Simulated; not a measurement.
**Y2In: single points about a listed cell**

How do energy, forces, pressure and gap of Y2In change under swapped elements, distortions that keep the symmetry, other functionals? Each case is one self-consistent run.

Computed with an electronic-structure code (DFT PBE, scalar-relativistic, plane waves, PAW, unless a step's input says otherwise).

1 further run of the same task is left out (set aside as unsound or not needed).

**1. The starting structure**

Symmetry: P6_3/mmc, No. 194, hexagonal system. The conventional cell has a = 5.370 Å, b = 5.370 Å, c = 6.790 Å, α = 90.00°, β = 90.00°, γ = 120.00°. Around Y (site symmetry -6m2) lie 5 In at 3.10 to 3.40 Å and 6 Y at 3.53 Å. Y (site symmetry -3m) is surrounded by 8 Y at 3.40 to 3.53 Å and 6 In at 3.53 Å. In (site symmetry -6m2) is surrounded by 11 Y at 3.10 to 3.53 Å.

Structure file:

```
Y In
1.0
     5.37000    0.00000    0.00000
    -2.68500    4.65056    0.00000
     0.00000    0.00000    6.79000
Y In
4 2
Direct
  0.33333 0.66667 0.75000
  0.66667 0.33333 0.25000
  0.00000 0.00000 0.00000
  0.00000 0.00000 0.50000
  0.33333 0.66667 0.25000
  0.66667 0.33333 0.75000
```

The structure comes from the Crystallography Open Database.

**2. A distortion that keeps the symmetry**

Against the listed cell: strain xx, yy, zz, yz, xz, xy = -4.3, -4.3, -2.8, +0.0, +0.0, +0.0 %.

input.yaml reads:

```yaml
crystal:
  lattice:
    - [5.1403265846, 0.0, 0.0]
    - [-2.5701632923, 4.451653406, 0.0]
    - [0.0, 0.0, 6.6014417]
  atoms:
    - { symbol: "Y", position: [0.3333333333, 0.6666666667, 0.75] }
    - { symbol: "Y", position: [0.6666666667, 0.3333333333, 0.25] }
    - { symbol: "Y", position: [0.0, 0.0, 0.0] }
    - { symbol: "Y", position: [0.0, 0.0, 0.5] }
    - { symbol: In, position: [0.3333333333, 0.6666666667, 0.25] }
    - { symbol: In, position: [0.6666666667, 0.3333333333, 0.75] }
basis:
  ecutwfc: 420
kpoints:
  mp_grid: { grid: [9, 9, 6] }
hamiltonian:
  xc: pbe
scf:
  occupations: { method: gaussian, width: 0.1 }
output:
  forces: true
  stress: true
  eigenvalues: true
```

Output, shortened:

```text
Warning: RAYON_NUM_THREADS=1 ignored (pool sized by the plan → 1); use --threads N
[...]
Pseudopotentials: kind: paw
Pseudopotential: Y, paw, valence charge 11, recommended cutoff 420 eV (normal), Y.paw
Pseudopotential: In, paw, valence charge 13, recommended cutoff 420 eV (normal), In.paw
Functional definition: PBE
[...]
Crystal: 6 atoms, lattice volume = 151.060 Å³
Basis set: ecut = 420 eV, 2933 PW (Γ), exchange–correlation on 72×72×90 points (8 copies of the dense FFT grid, shifted against one another)
Bands: 42, of which v1, the nominal top of the filled ones, is band 35 counted from 1 (34 counted from 0)
Symmetry: 24 space group operations
Space group: P63/mmc (ITA 194), of the structure as read, at distance tolerance 5.3e-5 Å
k-points: 48 of 486
[...]
SCF iter   1: F=—  HF=-26592.242427 eV  |F-HF|=—  |Δ(HF+E_count)|=         —  Δρ=2.26e-3  dr2=8.93e-3  ethr=1.77e-3  ⟨swp⟩=6.4  Hψ=7517  notcnv=0
[...]
SCF iter   6: F=-26592.242659 eV  HF=-26592.242659 eV  |F-HF|=4.83e-9  |Δ(HF+E_count)|=   8.67e-8  Δρ=2.78e-6  dr2=6.82e-9  ethr=1.43e-10  ⟨swp⟩=7.2  Hψ=8157  notcnv=0
[...]
SCF converged after 6 iterations
Free energy (F): -26592.242659 eV
[...]
E sigma→0 (E₀):  -26592.218913 eV
Entropy (-TS):   -0.047492 eV (-7.915 meV/atom)
Fermi energy:    12.161531 eV
[...]
--- Forces (eV/Å), atoms counted from 1 ---
  atom   1  Y      0.00000000    -0.00000000    -0.00000000
  atom   2  Y      0.00000000     0.00000000     0.00000000
  atom   3  Y      0.00000000     0.00000000     0.00000000
  atom   4  Y      0.00000000     0.00000000     0.00000000
  atom   5  In    -0.00000000    -0.00000000    -0.00000000
  atom   6  In    -0.00000000     0.00000000     0.00000000
[...]
--- Stress (GPa, compression-positive) ---
       10.166051       0.000000      -0.000000
        0.000000      10.166051       0.000000
       -0.000000       0.000000       6.178187
  P = ⅓ Tr σ = 8.8368 GPa (88.368 kbar)
--- Band table (eV; the first three rows and the last of 48) ---
[...]
```

Run time: 30 s. Hardware: 1 thread of an Arm CPU, shared host; peak memory 0.52 GiB.

**3. Functional and cell changed: r2SCAN**

What differs from the listed cell: strain xx, yy, zz, yz, xz, xy = -2.6, -2.6, -2.6, +0.0, +0.0, +0.0 %.

input.yaml, as its differences from that of step 2:

```diff
@@ -2,5 +2,5 @@
   lattice:
-    - [5.1403265846, 0.0, 0.0]
-    - [-2.5701632923, 4.451653406, 0.0]
-    - [0.0, 0.0, 6.6014417]
+    - [5.2309722107, 0.0, 0.0]
+    - [-2.6154861054, 4.5301548211, 0.0]
+    - [0.0, 0.0, 6.6142069]
   atoms:
@@ -13,3 +13,3 @@
 basis:
-  ecutwfc: 420
+  ecutwfc: 500
 kpoints:
@@ -17,3 +17,3 @@
 hamiltonian:
-  xc: pbe
+  xc: r2scan
 scf:
```

Output, shortened:

```text
Warning: RAYON_NUM_THREADS=1 ignored (pool sized by the plan → 1); use --threads N
[...]
[... 1 set-up line as earlier in the session ...]
Pseudopotential: Y, paw, valence charge 11, recommended cutoff 500 eV (meta_gga), Y.paw
Pseudopotential: In, paw, valence charge 13, recommended cutoff 500 eV (meta_gga), In.paw
Functional definition: r2SCAN
[...]
Crystal: 6 atoms, lattice volume = 156.738 Å³
Basis set: ecut = 500 eV, 3973 PW (Γ), exchange–correlation on 160×160×200 points (64 copies of the dense FFT grid, shifted against one another)
Bands: 42, of which v1, the nominal top of the filled ones, is band 35 counted from 1 (34 counted from 0)
[... 1 set-up line as earlier in the session ...]
Space group: P63/mmc (ITA 194), of the structure as read, at distance tolerance 5.4e-5 Å
k-points: 48 of 486
[...]
SCF iter   1: F=—  HF=-26665.138804 eV  |F-HF|=—  |Δ(HF+E_count)|=         —  Δρ=6.96e-3  dr2=1.05e-1  dr2_τ=2.96e-2  ethr=1.77e-3  ⟨swp⟩=6.3  Hψ=7370  notcnv=0
[...]
SCF iter   7: F=-26665.293693 eV  HF=-26665.293693 eV  |F-HF|=1.06e-8  |Δ(HF+E_count)|=   2.65e-7  Δρ=4.23e-6  dr2=3.75e-8  dr2_τ=3.22e-9  ethr=1.43e-10  ⟨swp⟩=9.4  Hψ=8554  notcnv=0
[...]
SCF converged after 7 iterations
Free energy (F): -26665.293693 eV
[...]
E sigma→0 (E₀):  -26665.274174 eV
Entropy (-TS):   -0.039038 eV (-6.506 meV/atom)
Fermi energy:    11.735226 eV
[...]
--- Forces (eV/Å), atoms counted from 1 ---
  atom   1  Y      0.00000000     0.00000000     0.00000000
  atom   2  Y     -0.00000000    -0.00000000    -0.00000000
  atom   3  Y     -0.00000000    -0.00000000     0.00000000
  atom   4  Y     -0.00000000    -0.00000000    -0.00000000
  atom   5  In     0.00000000     0.00000000     0.00000000
  atom   6  In    -0.00000000    -0.00000000    -0.00000000
[...]
--- Stress (GPa, compression-positive) ---
        6.188932      -0.000000       0.000000
        0.000000       6.188932      -0.000000
        0.000000      -0.000000       4.780949
  P = ⅓ Tr σ = 5.7196 GPa (57.196 kbar)
--- Band table (eV; the first three rows and the last of 48) ---
[...]
```

It took 72 s on 1 thread of an Arm CPU, shared host; peak memory 0.9 GiB.

**4. Substitution of an element, cell strained: In → Sc, first probe**

What differs from the listed cell: Sc takes all sites of In, and lengths are scaled by 1.032 as a first guess of the size; strain xx, yy, zz, yz, xz, xy = +3.9, +3.9, +0.9, +0.0, +0.0, +0.0 %.

input.yaml reads:

```yaml
crystal:
  lattice:
    - [5.7603298043, 0.0, 0.0]
    - [-2.8801649022, 4.9885919448, 0.0]
    - [0.0, 0.0, 7.0732875411]
  atoms:
    - { symbol: "Y", position: [0.3333333333, 0.6666666667, 0.75] }
    - { symbol: "Y", position: [0.6666666667, 0.3333333333, 0.25] }
    - { symbol: "Y", position: [0.0, 0.0, 0.0] }
    - { symbol: "Y", position: [0.0, 0.0, 0.5] }
    - { symbol: Sc, position: [0.3333333333, 0.6666666667, 0.25] }
    - { symbol: Sc, position: [0.6666666667, 0.3333333333, 0.75] }
basis:
  ecutwfc: 420
kpoints:
  mp_grid: { grid: [6, 6, 4] }
hamiltonian:
  xc: pbe
scf:
  occupations: { method: gaussian, width: 0.1 }
output:
  forces: true
  stress: true
  eigenvalues: true
```

Output, shortened:

```text
Warning: RAYON_NUM_THREADS=1 ignored (pool sized by the plan → 1); use --threads N
[...]
[... 2 set-up lines as earlier in the session ...]
Pseudopotential: Sc, paw, valence charge 11, recommended cutoff 420 eV (normal), Sc.paw
[... 1 set-up line as earlier in the session ...]
[...]
Crystal: 6 atoms, lattice volume = 203.258 Å³
Basis set: ecut = 420 eV, 4031 PW (Γ), exchange–correlation on 80×80×96 points (8 copies of the dense FFT grid, shifted against one another)
Bands: 40, of which v1, the nominal top of the filled ones, is band 33 counted from 1 (32 counted from 0)
[... 1 set-up line as earlier in the session ...]
Space group: P63/mmc (ITA 194), of the structure as read, at distance tolerance 5.9e-5 Å
k-points: 21 of 144
[...]
SCF iter   1: F=—  HF=-19665.499110 eV  |F-HF|=—  |Δ(HF+E_count)|=         —  Δρ=2.80e-3  dr2=2.54e-2  ethr=1.77e-3  ⟨swp⟩=6.4  Hψ=3579  notcnv=0
[...]
SCF iter   7: F=-19665.502185 eV  HF=-19665.502185 eV  |F-HF|=1.47e-9  |Δ(HF+E_count)|=   1.15e-8  Δρ=1.11e-6  dr2=3.45e-9  ethr=1.52e-10  ⟨swp⟩=4.0  Hψ=2346  notcnv=0
[...]
SCF converged after 7 iterations
Free energy (F): -19665.502185 eV
[...]
E sigma→0 (E₀):  -19665.458714 eV
Entropy (-TS):   -0.086942 eV (-14.490 meV/atom)
Fermi energy:    8.022904 eV
[...]
--- Forces (eV/Å), atoms counted from 1 ---
  atom   1  Y      0.00000000     0.00000000     0.00000000
  atom   2  Y     -0.00000000    -0.00000000    -0.00000000
  atom   3  Y      0.00000000     0.00000000     0.00000000
  atom   4  Y      0.00000000    -0.00000000     0.00000000
  atom   5  Sc     0.00000000     0.00000000     0.00000000
  atom   6  Sc    -0.00000000    -0.00000000    -0.00000000
[...]
--- Stress (GPa, compression-positive) ---
       -5.088347      -0.000000       0.000000
       -0.000000      -5.088347      -0.000000
        0.000000      -0.000000      -3.189531
  P = ⅓ Tr σ = -4.4554 GPa (-44.554 kbar)
--- Band table (eV; the first three rows and the last of 21) ---
[...]
```

Wall time 17 s (1 thread of an Arm CPU, shared host); peak memory 0.49 GiB.

**5. One element swapped, cell strained: In → Sc**

input.yaml, as its differences from that of step 4:

```diff
@@ -15,3 +15,3 @@
 kpoints:
-  mp_grid: { grid: [6, 6, 4] }
+  mp_grid: { grid: [9, 9, 6] }
 hamiltonian:
@@ -24 +24,2 @@
   eigenvalues: true
+  populations: true
```

Output, shortened:

```text
Warning: RAYON_NUM_THREADS=1 ignored (pool sized by the plan → 1); use --threads N
[...]
[... 4 set-up lines as earlier in the session ...]
[...]
Crystal: 6 atoms, lattice volume = 203.258 Å³
Basis set: ecut = 420 eV, 4031 PW (Γ), exchange–correlation on 80×80×96 points (8 copies of the dense FFT grid, shifted against one another)
Bands: 40, of which v1, the nominal top of the filled ones, is band 33 counted from 1 (32 counted from 0)
[... 2 set-up lines as earlier in the session ...]
k-points: 48 of 486
[...]
SCF iter   1: F=—  HF=-19665.506759 eV  |F-HF|=—  |Δ(HF+E_count)|=         —  Δρ=2.75e-3  dr2=2.58e-2  ethr=1.77e-3  ⟨swp⟩=6.6  Hψ=8215  notcnv=0
[...]
Free energy (F): -19665.510672 eV
[...]
E sigma→0 (E₀):  -19665.472008 eV
Entropy (-TS):   -0.077327 eV (-12.888 meV/atom)
Fermi energy:    8.022042 eV
[...]
--- Forces (eV/Å), atoms counted from 1 ---
  atom   1  Y      0.00000000     0.00000000     0.00000000
  atom   2  Y     -0.00000000    -0.00000000    -0.00000000
  atom   3  Y     -0.00000000    -0.00000000     0.00000000
  atom   4  Y     -0.00000000    -0.00000000     0.00000000
  atom   5  Sc     0.00000000     0.00000000     0.00000000
  atom   6  Sc    -0.00000000    -0.00000000    -0.00000000
[...]
--- Stress (GPa, compression-positive) ---
       -5.065281      -0.000000       0.000000
       -0.000000      -5.065281      -0.000000
        0.000000      -0.000000      -3.234611
  P = ⅓ Tr σ = -4.4551 GPa (-44.551 kbar)
--- Band table (eV; the first three rows and the last of 48) ---
[...]
--- Löwdin populations: 6 sites ---
  site symbol       q [e]
     0      Y     11.1086
     1      Y     11.1086
     2      Y     10.9720
     3      Y     10.9720
     4     Sc     10.6054
     5     Sc     10.6054
  spilling = 0.009514 (of n_electrons = 66.000000)
```

It took 41 s on 1 thread of an Arm CPU, shared host; peak memory 0.58 GiB.

Site by site:

```
atom  Löwdin electrons
  Y1             11.11
  Y2             11.11
  Y3             10.97
  Y4             10.97
 Sc5             10.61
 Sc6             10.61
```

The Löwdin counts miss 0.63 of the 66 electrons, which the atomic orbitals do not span, so they are no charges.

**6. A change within the space group**

What differs from the listed cell: strain xx, yy, zz, yz, xz, xy = +3.7, +3.7, +2.2, +0.0, +0.0, +0.0 %.

input.yaml reads:

```yaml
crystal:
  lattice:
    - [5.5692823085, 0.0, 0.0]
    - [-2.7846411543, 4.82313996, 0.0]
    - [0.0, 0.0, 6.9401269]
  atoms:
    - { symbol: "Y", position: [0.3333333333, 0.6666666667, 0.75] }
    - { symbol: "Y", position: [0.6666666667, 0.3333333333, 0.25] }
    - { symbol: "Y", position: [0.0, 0.0, 0.0] }
    - { symbol: "Y", position: [0.0, 0.0, 0.5] }
    - { symbol: In, position: [0.3333333333, 0.6666666667, 0.25] }
    - { symbol: In, position: [0.6666666667, 0.3333333333, 0.75] }
basis:
  ecutwfc: 420
kpoints:
  mp_grid: { grid: [9, 9, 6] }
hamiltonian:
  xc: pbe
scf:
  occupations: { method: gaussian, width: 0.1 }
output:
  forces: true
  stress: true
  eigenvalues: true
```

Output, shortened:

```text
Warning: RAYON_NUM_THREADS=1 ignored (pool sized by the plan → 1); use --threads N
[...]
[... 4 set-up lines as earlier in the session ...]
[...]
Crystal: 6 atoms, lattice volume = 186.422 Å³
Basis set: ecut = 420 eV, 3647 PW (Γ), exchange–correlation on 80×80×96 points (8 copies of the dense FFT grid, shifted against one another)
Bands: 42, of which v1, the nominal top of the filled ones, is band 35 counted from 1 (34 counted from 0)
[... 1 set-up line as earlier in the session ...]
Space group: P63/mmc (ITA 194), of the structure as read, at distance tolerance 5.7e-5 Å
k-points: 48 of 486
[...]
SCF iter   1: F=—  HF=-26592.577652 eV  |F-HF|=—  |Δ(HF+E_count)|=         —  Δρ=1.91e-3  dr2=1.36e-2  ethr=1.77e-3  ⟨swp⟩=6.9  Hψ=7620  notcnv=0
[...]
SCF iter   6: F=-26592.579110 eV  HF=-26592.579110 eV  |F-HF|=6.22e-9  |Δ(HF+E_count)|=   7.10e-8  Δρ=4.20e-6  dr2=3.89e-8  ethr=1.43e-10  ⟨swp⟩=8.2  Hψ=7636  notcnv=0
[...]
SCF converged after 6 iterations
Free energy (F): -26592.579110 eV
[...]
E sigma→0 (E₀):  -26592.558187 eV
Entropy (-TS):   -0.041847 eV (-6.974 meV/atom)
Fermi energy:    9.466607 eV
[...]
--- Forces (eV/Å), atoms counted from 1 ---
  atom   1  Y      0.00000000     0.00000000     0.00000000
  atom   2  Y     -0.00000000    -0.00000000    -0.00000000
  atom   3  Y     -0.00000000     0.00000000     0.00000000
  atom   4  Y     -0.00000000     0.00000000     0.00000000
  atom   5  In     0.00000000     0.00000000     0.00000000
  atom   6  In    -0.00000000    -0.00000000    -0.00000000
[...]
--- Stress (GPa, compression-positive) ---
       -4.130890       0.000000      -0.000000
        0.000000      -4.130890       0.000000
       -0.000000       0.000000      -3.373035
  P = ⅓ Tr σ = -3.8783 GPa (-38.783 kbar)
--- Band table (eV; the first three rows and the last of 48) ---
[...]
```

It took 31 s on 1 thread of an Arm CPU, shared host; peak memory 0.58 GiB.

**7. One element swapped, cell strained: In → Sc, first probe**

What differs from the listed cell: Sc takes all sites of In, and lengths are scaled by 1.032 as a first guess of the size; strain xx, yy, zz, yz, xz, xy = -1.6, -1.6, -4.6, +0.0, +0.0, +0.0 %.

input.yaml reads:

```yaml
crystal:
  lattice:
    - [5.452813641, 0.0, 0.0]
    - [-2.7264068206, 4.7222751353, 0.0]
    - [0.0, 0.0, 6.6844543669]
  atoms:
    - { symbol: "Y", position: [0.3333333333, 0.6666666667, 0.75] }
    - { symbol: "Y", position: [0.6666666667, 0.3333333333, 0.25] }
    - { symbol: "Y", position: [0.0, 0.0, 0.0] }
    - { symbol: "Y", position: [0.0, 0.0, 0.5] }
    - { symbol: Sc, position: [0.3333333333, 0.6666666667, 0.25] }
    - { symbol: Sc, position: [0.6666666667, 0.3333333333, 0.75] }
basis:
  ecutwfc: 420
kpoints:
  mp_grid: { grid: [6, 6, 4] }
hamiltonian:
  xc: pbe
scf:
  occupations: { method: gaussian, width: 0.1 }
output:
  forces: true
  stress: true
  eigenvalues: true
```

Output, shortened:

```text
[...]
SCF converged after 6 iterations
Free energy (F): -19665.852564 eV
[...]
E sigma→0 (E₀):  -19665.822695 eV
Entropy (-TS):   -0.059737 eV (-9.956 meV/atom)
Fermi energy:    9.846569 eV
[...]
--- Forces (eV/Å), atoms counted from 1 ---
  atom   1  Y     -0.00000000    -0.00000000     0.00000000
  atom   2  Y      0.00000000     0.00000000    -0.00000000
  atom   3  Y      0.00000000     0.00000000    -0.00000000
  atom   4  Y     -0.00000000     0.00000000     0.00000000
  atom   5  Sc    -0.00000000     0.00000000     0.00000000
  atom   6  Sc     0.00000000    -0.00000000    -0.00000000
[...]
--- Stress (GPa, compression-positive) ---
        1.156046       0.000000       0.000000
        0.000000       1.156046       0.000000
        0.000000       0.000000       2.379607
  P = ⅓ Tr σ = 1.5639 GPa (15.639 kbar)
--- Band table (eV; the first three rows and the last of 21) ---
[...]
```

Run time: 12 s. Hardware: 1 thread of an Arm CPU, shared host; peak memory 0.46 GiB.

**8. One element swapped, cell strained: In → Sc**

input.yaml, as its differences from that of step 7:

```diff
@@ -15,3 +15,3 @@
 kpoints:
-  mp_grid: { grid: [6, 6, 4] }
+  mp_grid: { grid: [9, 9, 6] }
 hamiltonian:
```

Output, shortened:

```text
Warning: RAYON_NUM_THREADS=1 ignored (pool sized by the plan → 1); use --threads N
[...]
[... 4 set-up lines as earlier in the session ...]
[...]
Crystal: 6 atoms, lattice volume = 172.123 Å³
Basis set: ecut = 420 eV, 3377 PW (Γ), exchange–correlation on 80×80×90 points (8 copies of the dense FFT grid, shifted against one another)
Bands: 40, of which v1, the nominal top of the filled ones, is band 33 counted from 1 (32 counted from 0)
[... 1 set-up line as earlier in the session ...]
Space group: P63/mmc (ITA 194), of the structure as read, at distance tolerance 5.6e-5 Å
k-points: 48 of 486
[...]
SCF iter   1: F=—  HF=-19665.850745 eV  |F-HF|=—  |Δ(HF+E_count)|=         —  Δρ=2.23e-3  dr2=7.49e-3  ethr=1.77e-3  ⟨swp⟩=5.9  Hψ=7884  notcnv=0
[...]
SCF iter   6: F=-19665.852717 eV  HF=-19665.852717 eV  |F-HF|=5.02e-10  |Δ(HF+E_count)|=   4.93e-7  Δρ=6.37e-6  dr2=7.08e-8  ethr=1.52e-10  ⟨swp⟩=4.7  Hψ=7448  notcnv=0
[...]
SCF converged after 6 iterations
Free energy (F): -19665.852717 eV
[...]
E sigma→0 (E₀):  -19665.822410 eV
Entropy (-TS):   -0.060614 eV (-10.102 meV/atom)
Fermi energy:    9.853377 eV
[...]
--- Forces (eV/Å), atoms counted from 1 ---
  atom   1  Y      0.00000000     0.00000000     0.00000000
  atom   2  Y     -0.00000000    -0.00000000    -0.00000000
  atom   3  Y      0.00000000     0.00000000    -0.00000000
  atom   4  Y     -0.00000000     0.00000000     0.00000000
  atom   5  Sc    -0.00000000     0.00000000     0.00000000
  atom   6  Sc     0.00000000    -0.00000000    -0.00000000
[...]
--- Stress (GPa, compression-positive) ---
        1.217472      -0.000000       0.000000
        0.000000       1.217472       0.000000
        0.000000       0.000000       2.503004
  P = ⅓ Tr σ = 1.6460 GPa (16.460 kbar)
--- Band table (eV; the first three rows and the last of 48) ---
[...]
```

Wall time 28 s (1 thread of an Arm CPU, shared host); peak memory 0.55 GiB.

**9. Summary of results**

```
step                                         case  energy (meV/atom)  pressure (GPa)  largest force (eV/Å)  gap on the mesh (eV)
   2         a distortion that keeps the symmetry               +0.0             8.8                  0.00                  0.00
   3          functional and cell changed: r2SCAN                n/a             5.7                  0.00                  0.00
   5  one element swapped, cell strained: In → Sc                n/a            -4.5                  0.00                  0.00
   6              a change within the space group              -56.5            -3.9                  0.00                  0.00
   8  one element swapped, cell strained: In → Sc                n/a             1.6                  0.00                  0.00
```

Energies are counted from step 2, with the smearing taken to zero. Other atoms or functionals have another zero of energy (n/a). A gap of 0.00 means none on the mesh at this level.

**Reading.** The distorted cells of the listed formula and level show no gap on the mesh.
